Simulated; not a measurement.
**SrNbO3 (110): surface energy and levels**

The task, for SrNbO3: cut the (110) surface, relax it and get its surface energy and levels.

Program: an electronic-structure code. Level of theory: DFT PBEsol, scalar-relativistic, plane waves, PAW. These are calculated values, not measurements.

1 further run of the same task is left out (set aside as unsound or not needed).

## 1. The system as given

Symmetry: Pm-3m, No. 221, cubic system. Conventional cell: a = 4.018 Å, b = 4.018 Å, c = 4.018 Å, α = 90.00°, β = 90.00°, γ = 90.00°. Sr (site symmetry m-3m) has 12 O at 2.84 Å as nearest neighbours. Nb (site symmetry m-3m) has 6 O at 2.01 Å as nearest neighbours. O (site symmetry 4/mmm) has 2 Nb at 2.01 Å and 4 Sr at 2.84 Å as nearest neighbours.

Structure file:

```xyz
5
Lattice="4.0181 0.0000 0.0000 0.0000 4.0181 0.0000 0.0000 0.0000 4.0181" Properties=species:S:1:pos:R:3 pbc="T T T"
Sr    2.0090    2.0090    2.0090
Nb    0.0000    0.0000    0.0000
O     0.0000    2.0090    0.0000
O     0.0000    0.0000    2.0090
O     2.0090    0.0000    0.0000
```

It goes back to an entry of the Materials Project, which need not be the stable form.

This cell was relaxed beforehand with the same method: volume 12.97 Å³/atom, gap on the mesh none (metal).

## 2. Bulk reference on the slab's mesh

input.yaml

```yaml
crystal:
  lattice:
    - [4.018081641, 0.0, 0.0]
    - [0.0, 5.6824255515, 0.0]
    - [0.0, 2.8412127757, 2.8412127757]
  atoms:
    - { symbol: Sr, position: [0.5, 0.5, 0.0] }
    - { symbol: Nb, position: [0.0, 0.0, 0.0] }
    - { symbol: O, position: [0.0, 0.0, 0.5] }
    - { symbol: O, position: [0.5, 0.0, 0.0] }
    - { symbol: O, position: [0.0, 0.5, 0.5] }
basis:
  ecutwfc: 420
kpoints:
  mp_grid: { grid: [9, 6, 12] }
hamiltonian:
  xc: pbesol
scf:
  occupations: { method: gaussian, width: 0.1 }
output:
  forces: true
  stress: true
  eigenvalues: true
```

Launch:

```bash
> dft run input.yaml --threads 2 --pin off --max-ram 5120MiB --backend cpu --events-out ev --progress --plain --runs-dir out
```

Log, cut to the lines that bear on the results:

```text
Warning: crystal.symmetry: narrowed to the stabiliser of the k-point mesh — unitary ops 48 → 16; excluded 32 operations that carry a point of the 9×6×12 mesh (shift [0, 0, 0]) off the mesh (the run samples exactly the mesh kpoints.mp_grid names, as under crystal.symmetry.detect: false, [...]
Warning: RAYON_NUM_THREADS=2 ignored (pool sized by the plan → 2); use --threads N
[...]
Pseudopotentials: kind: paw
Pseudopotential: Sr, paw, valence charge 10, recommended cutoff 420 eV (normal), Sr.paw
Pseudopotential: Nb, paw, valence charge 13, recommended cutoff 420 eV (normal), Nb.paw
Pseudopotential: O, paw, valence charge 6, recommended cutoff 420 eV (normal), O.paw
Functional definition: PBEsol
[...]
Crystal: 5 atoms, lattice volume = 64.872 Å³
[...]
SCF iter   8: F=-9677.156190 eV  HF=-9677.156190 eV  |F-HF|=4.78e-9  |Δ(HF+E_count)|=   6.13e-8  Δρ=4.57e-6  dr2=1.30e-8  ethr=2.44e-10  ⟨swp⟩=9.4  Hψ=9815  notcnv=0
[...]
SCF converged after 8 iterations
Free energy (F): -9677.156190 eV
[...]
E sigma→0 (E₀):  -9677.152957 eV
Entropy (-TS):   -0.006466 eV (-1.293 meV/atom)
Fermi energy:    13.685553 eV
[...]
--- Forces (eV/Å), atoms counted from 1 ---
  atom   1  Sr     0.00000000     0.00000000     0.00000000
  atom   2  Nb    -0.00000000     0.00000000    -0.00000000
  atom   3  O      0.00000000     0.00000000    -0.00000000
  atom   4  O      0.00000000    -0.00000000    -0.00000000
  atom   5  O     -0.00000000     0.00000000     0.00000000
[...]
--- Stress (GPa, compression-positive) ---
        0.325835      -0.000000       0.000000
       -0.000000      -0.177532       0.000000
        0.000000       0.000000      -0.177532
  P = ⅓ Tr σ = -0.0097 GPa (-0.097 kbar)
--- Band table (eV; the first three rows and the last of 80) ---
[... band rows left out ...]
[...]
```

It took 2.1 s on 2 threads of Intel Xeon 6975P-C (Granite Rapids), shared host; peak memory 0.47 GiB.

Bulk reference and slab share their plane, in-plane mesh and smearing. Its energy with the smearing taken to zero: -1935.4306 eV/atom.

## 3. The (110) slab

Miller indices refer to the conventional cell of the relaxed bulk, Pm-3m (No. 221): a = 4.018 Å, b = 4.018 Å, c = 4.018 Å, α = 90.00°, β = 90.00°, γ = 90.00°.

The slab is a (110) slab, 12.8 Å thick as cut, with 15 Å of vacuum; its outer planes are SrNbO (top) and O (bottom).

The slab as cut. Layers, bottom to top:

```tsv
plane	atoms per cell	height over the lowest (Å)
1	O2	0.00
2	SrNbO	1.42
3	O2	2.84
4	SrNbO	4.26
5	O2	5.68
6	SrNbO	7.10
7	O2	8.52
8	SrNbO	9.94
9	O2	11.36
10	SrNbO	12.79
```

## 4. The slab as cut, atoms at the bulk's places

A dipole layer in the vacuum cancels the field that periodic copies would set up if the slab's two faces differ.

input.yaml

```yaml
crystal:
  lattice:
    - [4.018081641, 0.0, 0.0]
    - [0.0, 5.6824255515, 0.0]
    - [0.0, 0.0, 27.7854574908]
  atoms:
    - { symbol: O, position: [0.0, 0.25, 0.2699253738] }
    - { symbol: O, position: [0.0, 0.75, 0.2699253738] }
    - { symbol: Sr, position: [0.5, 0.0, 0.3210530685] }
    - { symbol: Nb, position: [0.0, 0.5, 0.3210530685] }
    - { symbol: O, position: [0.5, 0.5, 0.3210530685] }
    - { symbol: O, position: [0.0, 0.75, 0.3721807632] }
    - { symbol: O, position: [0.0, 0.25, 0.3721807632] }
    - { symbol: Sr, position: [0.5, 0.5, 0.4233084579] }
    - { symbol: Nb, position: [0.0, 0.0, 0.4233084579] }
    - { symbol: O, position: [0.5, 0.0, 0.4233084579] }
    - { symbol: O, position: [0.0, 0.25, 0.4744361526] }
    - { symbol: O, position: [0.0, 0.75, 0.4744361526] }
    - { symbol: Sr, position: [0.5, 0.0, 0.5255638474] }
    - { symbol: Nb, position: [0.0, 0.5, 0.5255638474] }
    - { symbol: O, position: [0.5, 0.5, 0.5255638474] }
    - { symbol: O, position: [0.0, 0.75, 0.5766915421] }
    - { symbol: O, position: [0.0, 0.25, 0.5766915421] }
    - { symbol: Sr, position: [0.5, 0.5, 0.6278192368] }
    - { symbol: Nb, position: [0.0, 0.0, 0.6278192368] }
    - { symbol: O, position: [0.5, 0.0, 0.6278192368] }
    - { symbol: O, position: [0.0, 0.25, 0.6789469315] }
    - { symbol: O, position: [0.0, 0.75, 0.6789469315] }
    - { symbol: Sr, position: [0.5, 0.0, 0.7300746262] }
    - { symbol: Nb, position: [0.0, 0.5, 0.7300746262] }
    - { symbol: O, position: [0.5, 0.5, 0.7300746262] }
basis:
  ecutwfc: 420
kpoints:
  mp_grid: { grid: [9, 6, 1] }
hamiltonian:
  xc: pbesol
scf:
  occupations: { method: gaussian, width: 0.1 }
output:
  forces: true
  stress: true
  eigenvalues: true
  write_density: true
  write_potential: true
  elf: true
  volumetric_format: npy
efield:
  axis: 3
  dipole_correction: true
```

Launch:

```bash
> dft run input.yaml --threads 2 --pin off --max-ram 5120MiB --backend cpu --events-out ev --progress --plain --runs-dir out
```

Log:

```text
Warning: RAYON_NUM_THREADS=2 ignored (pool sized by the plan → 2); use --threads N
Engine: dft, x86_64-unknown-linux-gnu
[... 5 set-up lines as earlier in the session ...]
  exchange = pbesol_x
  correlation = pbesol_c
Crystal: 25 atoms, lattice volume = 634.410 Å³
Basis set: ecut = 420 eV, 12471 PW (Γ), exchange–correlation on 54×80×384 points (8 copies of the dense FFT grid, shifted against one another)
Bands: 128, of which v1, the nominal top of the filled ones, is band 103 counted from 1 (102 counted from 0)
Symmetry: 4 space group operations
Space group: Pmm2 (ITA 25), of the structure as read, at distance tolerance 8.6e-5 Å
k-points: 20 of 54
Non-local potential: O, projectors of the file, l = 0: 2, l = 1: 2, l = 2: 1
Non-local potential: Sr, projectors of the file, l = 0: 3, l = 1: 2, l = 2: 2
Non-local potential: Nb, projectors of the file, l = 0: 3, l = 1: 2, l = 2: 2, l = 3: 1
PAW form: soft (Blöchl's): semilocal exchange-correlation on the pseudo side does not see the compensation charge
PAW frozen core: O, regenerated for the run's functional, and the local potential with it (the file was generated under x = pbe(κ = 0.804, μ = 0.2195149727645171), c = pbe(β = 0.06672455060314922))
PAW frozen core: Sr, regenerated for the run's functional, and the local potential with it (the file was generated under x = pbe(κ = 0.804, μ = 0.2195149727645171), c = pbe(β = 0.06672455060314922))
PAW frozen core: Nb, regenerated for the run's functional, and the local potential with it (the file was generated under x = pbe(κ = 0.804, μ = 0.2195149727645171), c = pbe(β = 0.06672455060314922))
PAW one-centre angular grid: O, 110 points (default); XC on 64 Gauss nodes
PAW one-centre angular grid: Sr, 110 points (default); XC on 64 Gauss nodes
PAW one-centre angular grid: Nb, 590 points (default); XC on 64 Gauss nodes
Initial density: superposition of atomic densities (neutral atoms: chi_scale 0, normalization atom), corrected by the library's trained network
Initial wavefunctions: pseudopotential atomic-orbital guess
Functional: x = pbesol(κ = 0.804, μ = 0.12345679012345678), c = pbesol(β = 0.046)
SCF iter   1: F=—  HF=-48377.329455 eV  |F-HF|=—  |Δ(HF+E_count)|=         —  Δρ=1.39e-2  dr2=5.80e0  ethr=1.77e-3  p=0.539 e·Å  D=1.54e-1 V/Å  ΔV_dip=-4.27 eV  dr2_dipole=2.37e0  V_vac-E_F(+/−)=3.99/8.27 eV  ⟨swp⟩=12.5  Hψ=16843  notcnv=0  defer=30
efield: sawtooth ramp at fractional position 0.9500 (placed from the atoms, in the widest stretch of the axis that holds none; the zero of the levels goes with the place), width 0.1000; the density the first Hamiltonian is built on has a dipole p = 0.539 e·Å; the dipole correction subtracts the counter field D = 1.54e-1 V/Å, which shifts the + side's vacuum level by -4.27 eV against the − side's; the planar-averaged density in the ramp window peaks in size at 1.5e-4 e/Å³
preconditioner: auto → LDOS  [metal: Δε(μ)=0.014 eV  Ē_g=12.355 eV  σ=0.100 eV  W_gap=0.08  n_scr=136 (ndim 8)  ℏωp=18.4 eV  f_vac=0.441  D(μ)=12.55/eV (n_scr^D=60)  β→1.0]
SCF iter   2: F=—  HF=-48377.338359 eV  |F-HF|=—  |Δ(HF+E_count)|=   8.90e-3  Δρ=1.52e-2  dr2=1.45e0  ethr=1.77e-3  p=0.608 e·Å  D=1.73e-1 V/Å  ΔV_dip=-4.82 eV  dr2_dipole=3.94e-2  V_vac-E_F(+/−)=3.70/8.52 eV  ⟨swp⟩=2.4  Hψ=4181  notcnv=0  defer=319
SCF iter   3: F=—  HF=-48377.057121 eV  |F-HF|=—  |Δ(HF+E_count)|=   2.81e-1  Δρ=3.97e-3  dr2=1.86e-1  ethr=7.08e-4  p=0.605 e·Å  D=1.72e-1 V/Å  ΔV_dip=-4.79 eV  dr2_dipole=4.29e-2  V_vac-E_F(+/−)=3.74/8.53 eV  ⟨swp⟩=2.0  Hψ=3531  notcnv=0  defer=319
SCF iter   4: F=—  HF=-48377.045179 eV  |F-HF|=—  |Δ(HF+E_count)|=   1.19e-2  Δρ=1.97e-3  dr2=7.45e-2  ethr=9.08e-5  p=0.603 e·Å  D=1.72e-1 V/Å  ΔV_dip=-4.78 eV  dr2_dipole=3.60e-3  V_vac-E_F(+/−)=3.74/8.53 eV  ⟨swp⟩=2.5  Hψ=3308  notcnv=0  defer=316
SCF iter   5: F=—  HF=-48377.045498 eV  |F-HF|=—  |Δ(HF+E_count)|=   3.19e-4  Δρ=1.62e-3  dr2=3.10e-2  ethr=3.64e-5  p=0.607 e·Å  D=1.73e-1 V/Å  ΔV_dip=-4.81 eV  dr2_dipole=3.13e-3  V_vac-E_F(+/−)=3.72/8.54 eV  ⟨swp⟩=2.4  Hψ=3952  notcnv=0  defer=315
SCF iter   6: F=—  HF=-48377.044307 eV  |F-HF|=—  |Δ(HF+E_count)|=   1.19e-3  Δρ=5.93e-4  dr2=4.25e-3  ethr=1.51e-5  p=0.609 e·Å  D=1.74e-1 V/Å  ΔV_dip=-4.82 eV  dr2_dipole=1.29e-3  V_vac-E_F(+/−)=3.72/8.54 eV  ⟨swp⟩=2.2  Hψ=3503  notcnv=0  defer=315
SCF iter   7: F=—  HF=-48377.044869 eV  |F-HF|=—  |Δ(HF+E_count)|=   5.62e-4  Δρ=1.78e-4  dr2=1.97e-4  ethr=2.08e-6  p=0.609 e·Å  D=1.74e-1 V/Å  ΔV_dip=-4.82 eV  dr2_dipole=2.82e-6  V_vac-E_F(+/−)=3.72/8.54 eV  ⟨swp⟩=2.2  Hψ=3543  notcnv=0  defer=316
SCF iter   8: F=—  HF=-48377.045350 eV  |F-HF|=—  |Δ(HF+E_count)|=   4.81e-4  Δρ=8.38e-5  dr2=7.47e-5  ethr=9.62e-8  p=0.609 e·Å  D=1.74e-1 V/Å  ΔV_dip=-4.83 eV  dr2_dipole=1.32e-5  V_vac-E_F(+/−)=3.72/8.54 eV  ⟨swp⟩=2.8  Hψ=3595  notcnv=0  defer=316
SCF iter   9: F=—  HF=-48377.044924 eV  |F-HF|=—  |Δ(HF+E_count)|=   4.26e-4  Δρ=4.63e-5  dr2=3.76e-5  ethr=3.64e-8  p=0.609 e·Å  D=1.74e-1 V/Å  ΔV_dip=-4.83 eV  dr2_dipole=9.28e-6  V_vac-E_F(+/−)=3.72/8.54 eV  ⟨swp⟩=2.1  Hψ=3684  notcnv=0  defer=316
SCF iter  10: F=—  HF=-48377.044922 eV  |F-HF|=—  |Δ(HF+E_count)|=   2.47e-6  Δρ=2.50e-5  dr2=1.16e-5  ethr=1.83e-8  p=0.609 e·Å  D=1.74e-1 V/Å  ΔV_dip=-4.82 eV  dr2_dipole=4.52e-6  V_vac-E_F(+/−)=3.72/8.54 eV  ⟨swp⟩=2.0  Hψ=2979  notcnv=0  defer=316
SCF iter  11: F=—  HF=-48377.044925 eV  |F-HF|=—  |Δ(HF+E_count)|=   2.91e-6  Δρ=2.21e-5  dr2=9.44e-6  ethr=5.67e-9  p=0.609 e·Å  D=1.74e-1 V/Å  ΔV_dip=-4.82 eV  dr2_dipole=4.92e-6  V_vac-E_F(+/−)=3.72/8.54 eV  ⟨swp⟩=2.1  Hψ=3328  notcnv=0  defer=316
SCF iter  12: F=—  HF=-48377.044934 eV  |F-HF|=—  |Δ(HF+E_count)|=   8.85e-6  Δρ=8.28e-6  dr2=1.40e-6  ethr=4.60e-9  p=0.609 e·Å  D=1.74e-1 V/Å  ΔV_dip=-4.82 eV  dr2_dipole=8.81e-7  V_vac-E_F(+/−)=3.72/8.54 eV  ⟨swp⟩=2.0  Hψ=2789  notcnv=0  defer=316
SCF iter  13: F=-48377.044935 eV  HF=-48377.044935 eV  |F-HF|=4.23e-8  |Δ(HF+E_count)|=   1.59e-6  Δρ=2.77e-6  dr2=9.54e-8  ethr=4.88e-11  p=0.609 e·Å  D=1.74e-1 V/Å  ΔV_dip=-4.82 eV  dr2_dipole=4.70e-8  V_vac-E_F(+/−)=3.72/8.54 eV  ⟨swp⟩=25.3  Hψ=31379  notcnv=0
WARN: efield: at this solve's end the planar-averaged density reaches 3.80e-5 e/Å³ inside the ramp window [0.9140, 0.0860] (bound 1e-5 e/Å³); the window's nearer edge stands 5.11 Å from this solve's nearest atom along the axis. Its work functions, free energy, forces, stress, dipole, levels and responses can be off, and this figure does not tell by how much. A short vacuum, a low `basis.ecutwfc` or `basis.ecutrho_ratio` and negative occupations (`scf.occupations.method`) can put density there. See the manual's quickstart, § The vacuum guard
SCF 1 converged in 13 iterations: F = -48377.044935 eV  dr2 = 9.54e-8
WARN: The output density's exchange-correlation potential varies sharply where the density is thin. Do not read a vacuum level from v_tot or v_xc, or from such a field of the output density. On a cell that repeats whose density bears no net charge and no dipole along the vacuum's axis use v_es (v_loc + v_h of the components); under efield.dipole_correction with no amplitude use v_es + v_field, which holds any external_charges[].barrier, or the levels of the report's work_function block, which leave it out; under a non-zero efield.amplitude the vacuum is tilted and has no level; on a cell that repeats and bears such a dipole with no correction it is tilted too, and efield.dipole_correction with no amplitude gives each side of its ramp a level where efield: is served; in a cell that repeats whose density bears a net charge (total_charge, or a fill off its count) it is curved and has none; of a slab under crystal.periodic whose density bears no net charge use v_es, which has a level on each side, short of where the two are joined; of another it falls or rises all the way out and has none; of a slab beside external_charges read slab_vacuum_level instead, which it has where they leave it neutral. The grid or the basis barely resolves most such structure, and the values can differ between equally converged runs; as a rule a tighter scf.convergence.dr2_threshold does not remove it. Where the density itself ripples (under the LDA too) a higher basis.ecutwfc lessens it. The files hold the spikes' plane waves up to the density's cutoff. Files: v_tot_of_output_density and the like, and their columns of v_z.tsv (output.write_potential); v_xc_of_output_density and the like, and their columns of v_comp_z.tsv (output.write_potential_components). Measured: with its Gaussian average of σ = 0.25 Å subtracted twice, the exchange-correlation potential is over 0.1 eV at 259 of the grid points where the equally averaged density (valence and model cores) is under 1e-3 e/Å³, and 0.279 eV at the most among them, at an averaged density of 3.6e-7 e/Å³. The input density's (outcome.potential() and, of a run that writes arrays, v_tot and v_xc) is over 0.1 eV, so measured, at 272 points of its own thin density, 0.163 eV at the most. See output.write_potential in the manual, Limitations
SCF converged after 13 iterations
Free energy (F): -48377.044935 eV
Harris-Foulkes:  -48377.044935 eV  (|F-HF|=4.23e-8)
Internal energy: -48376.979472 eV  (E = F + TS)
E sigma→0 (E₀):  -48377.012204 eV
Entropy (-TS):   -0.065463 eV (-2.619 meV/atom)
Fermi energy:    3.637899 eV
Dipole field:    D = 0.173785 V/Å  (p = 0.609286 e·Å, saw-weighted, corrected)
Work function:   Φ+ = 3.7167 eV   Φ− = 8.5462 eV
Levels:          The Fermi level and band energies are counted from a zero that moves with the ramp; work functions are not
Vacuum region:   at the solve's end the planar-averaged density reaches 3.80e-5 e/Å³ inside the ramp window [0.9140, 0.0860] (bound 1e-5 e/Å³)
--- Per-component energies (eV) ---
  E_band       = -2696.320378
  E_kinetic    = 5815.776815
  E_local      = -197503.917030  (includes V_loc(G=0)·N_el)
  E_nonlocal   = 2330.918121
  E_hartree    = 95611.479847
  E_xc         = -2825.190091
  E_vxc        = -3274.634163  (∫ρ·V_xc dr)
  E_paw        = -30587.867529  (= ΣΔE_a)
  E_vpaw       = -1277.057554  (= ΣTr[D̂ρ^β])
  E_aug_tail   = 0.036032  (compensation charges beyond the density's cutoff)
  E_efield     = 0.052942  (sawtooth field / dipole correction)
  E_vefield    = -10.386526  (∫n·V_field dr)
  E_ewald      = 78779.586820
  E_core_change = 2.144600  (= ΣΔE_core)
  E_smearing   = -0.065463  (= −TS)
  E_closure    = 0.000000  (closes the sum)
  Σ components = -48377.044935   (vs F -48377.044935, Δ=0.00e0)
--- Forces (eV/Å), atoms counted from 1 ---
  atom   1  O      0.00000000     1.34247789     3.48740338
  atom   2  O      0.00000000    -1.34247789     3.48740338
  atom   3  Sr     0.00000000     0.00000000    -2.80648318
  atom   4  Nb     0.00000000     0.00000000    -9.83836189
  atom   5  O      0.00000000     0.00000000     2.39703601
  atom   6  O      0.00000000     1.24249600     2.45425132
  atom   7  O      0.00000000    -1.24249600     2.45425132
  atom   8  Sr     0.00000000     0.00000000    -0.79890314
  atom   9  Nb     0.00000000     0.00000000    -1.73427585
  atom  10  O      0.00000000     0.00000000     0.42698089
  atom  11  O      0.00000000    -0.09255278     0.19444694
  atom  12  O      0.00000000     0.09255278     0.19444694
  atom  13  Sr     0.00000000     0.00000000    -0.06445329
  atom  14  Nb     0.00000000     0.00000000     0.03487715
  atom  15  O      0.00000000     0.00000000     0.10678264
  atom  16  O      0.00000000    -0.09545478    -0.12720029
  atom  17  O      0.00000000     0.09545478    -0.12720029
  atom  18  Sr     0.00000000     0.00000000     0.02377170
  atom  19  Nb     0.00000000     0.00000000     0.37127098
  atom  20  O      0.00000000     0.00000000    -0.00444733
  atom  21  O      0.00000000     0.19312989     0.44769916
  atom  22  O      0.00000000    -0.19312989     0.44769916
  atom  23  Sr     0.00000000     0.00000000    -0.59536091
  atom  24  Nb     0.00000000     0.00000000    -0.99467327
  atom  25  O      0.00000000     0.00000000     0.56285732
  max |Σ_I F_I| component: 1.81e-4 eV/Å
--- Stress (GPa, compression-positive) ---
       -0.838592       0.000000       0.000000
        0.000000      -2.106188       0.000000
        0.000000       0.000000      -2.039093
  P = ⅓ Tr σ = -1.6613 GPa (-16.613 kbar)
--- Band table (eV; the first three rows and the last of 20) ---
  k-point 0: bands = ["-53.0394", "-52.9277", "-52.8436", "-52.5876", "-51.2891", "-32.6677", "-32.6464", "-32.5792", "-32.1146", "-30.3146", "-29.3575", "-29.3569", "-29.2749", "-29.2720", "-29.2521", "-29.1700", "-29.1639", "-29.1495", "-29.1412", "-28.8728", "-28.8292", "-28.7737", "-27.5248", "-27.5202", "-27.5171", "-16.9142", "-16.7886", "-16.5803", "-16.4854", "-16.3438", "-16.3351", "-16.1526", "-16.1316", "-15.9793", "-15.9282", "-15.3454", "-15.1758", "-14.6621", "-14.6489", "-14.6224", "-14.5952", "-14.5561", "-14.4897", "-14.4667", "-14.3886", "-14.3463", "-14.2485", "-14.1107", "-13.9427", "-13.7501", "-12.4938", "-12.4817", "-12.2582", "-11.4793", "-11.2849", "-4.3381", "-4.3022", "-4.0726", "-3.6403", "-3.4723", "-3.2109", "-2.7804", "-2.7262", "-2.6820", "-2.5211", "-2.4604", "-2.2337", "-2.2254", "-2.1694", "-2.0904", "-1.9771", "-1.6271", "-1.6124", "-1.5394", "-1.5252", "-1.4910", "-1.4178", "-1.3035", "-1.2717", "-1.2108", "-1.0403", "-1.0375", "-0.9168", "-0.8757", "-0.8257", "-0.7218", "-0.6547", "-0.6181", "-0.3806", "-0.3341", "0.3446", "0.8948", "0.9354", "1.1322", "1.5851", "2.3600", "2.4247", "2.4995", "2.6634", "2.6841", "2.6845", "2.7208", "2.9589", "3.3276", "3.3708", "3.6326", "3.7872", "4.0906", "4.2006", "4.3760", "4.6099", "4.8071", "4.8691", "5.3975", "5.6700", "5.7378", "5.9075", "6.1619", "6.2040", "6.3574", "6.3794", "6.6413", "6.7551", "6.8694", "7.0136", "7.1305", "7.2056", "7.3442"]
[... 3 lines left out ...]
```

Wall time 83 s (2 threads of Intel Xeon 6975P-C (Granite Rapids), shared host); peak memory 1.9 GiB.

Read from this run: work function 3.72 eV (top face), 8.55 eV (bottom face); dipole along +c 0.609 e·Å per cell.

Plane-averaged electrostatic potential energy of an electron across the slab, counted from the Fermi level:

(z (Å), V (eV)): (1.74, 8.55), (2.32, 8.55), (2.60, 8.55), (3.18, 8.55), (3.76, 8.55), (4.34, 8.55), (4.63, 8.55), (5.21, 8.54), (5.79, 8.52), (6.08, 8.46), (6.66, 7.79), (7.24, 2.18), (7.81, -0.63), (8.10, -1.44), (8.68, -15.82), (9.26, -14.05), (9.55, -6.24), (10.13, -3.93), (10.71, -3.88), (11.29, -11.69), (11.58, -19.02), (12.16, -14.26), (12.74, -4.44), (13.02, -5.15), (13.60, -4.54), (14.18, -13.68), (14.76, -19.79), (15.05, -12.94), (15.63, -4.61), (16.21, -5.16), (16.50, -4.55), (17.08, -15.18), (17.66, -18.89), (18.23, -5.13), (18.52, -4.72), (19.10, -4.95), (19.68, -8.28), (19.97, -16.31), (20.55, -17.64), (21.13, -3.38), (21.71, 1.24), (22.00, 2.21), (22.58, 3.18), (23.15, 3.54), (23.44, 3.62), (24.02, 3.69), (24.60, 3.71), (25.18, 3.72), (25.47, 3.72), (26.05, 3.72)

Density in a lattice plane of the grid's cell (edges 4.02 and 27.79 Å, at 0.500 of the third edge), which holds Nb and O and Sr.

Ten even steps from ' ' (0.00 e/Å³) to '@' (3.88 e/Å³):
```
            
            
            
            
@@--..++..--
--..  ..  ..
    ::++::  
    ..--..  
**....--....
++....--....
    ..==..  
    ..++..  
==..  ::  ..
%%::..++..::
            
            
            
            
            
            
```
Columns run along the first of these edges and rows up along the second, over one cell in 6 and 20 even steps from the bottom left corner. Atoms in the plane (fractional): Nb at (0.00, 0.32), O at (0.50, 0.32), Sr at (0.50, 0.42), Nb at (0.00, 0.53), O at (0.50, 0.53), Sr at (0.50, 0.63), Nb at (0.00, 0.73), O at (0.50, 0.73).

ELF in the same plane.

Ten even steps from '0' (0.00) to '9' (0.86):
```
000000
000000
100000
210001
957975
524842
009990
007970
846964
735953
008980
008980
625852
847974
000000
000000
000000
000000
000000
000000
```
Columns run along the first of these edges and rows up along the second, over one cell in 6 and 20 even steps from the bottom left corner. Atoms in the plane (fractional): Nb at (0.00, 0.32), O at (0.50, 0.32), Sr at (0.50, 0.42), Nb at (0.00, 0.53), O at (0.50, 0.53), Sr at (0.50, 0.63), Nb at (0.00, 0.73), O at (0.50, 0.73).

Both are smooth fields of the valence electrons: close to the nuclei they are not physical.

Outside the cores ELF peaks at 0.96 outside the outer layer, 2.6 Å from Sr; 0.88 beside O, off the lines to its neighbours, 0.7 Å from O; 0.84 in the shell around O, 0.6 Å from O.

(Continued in part 2 of 2.)
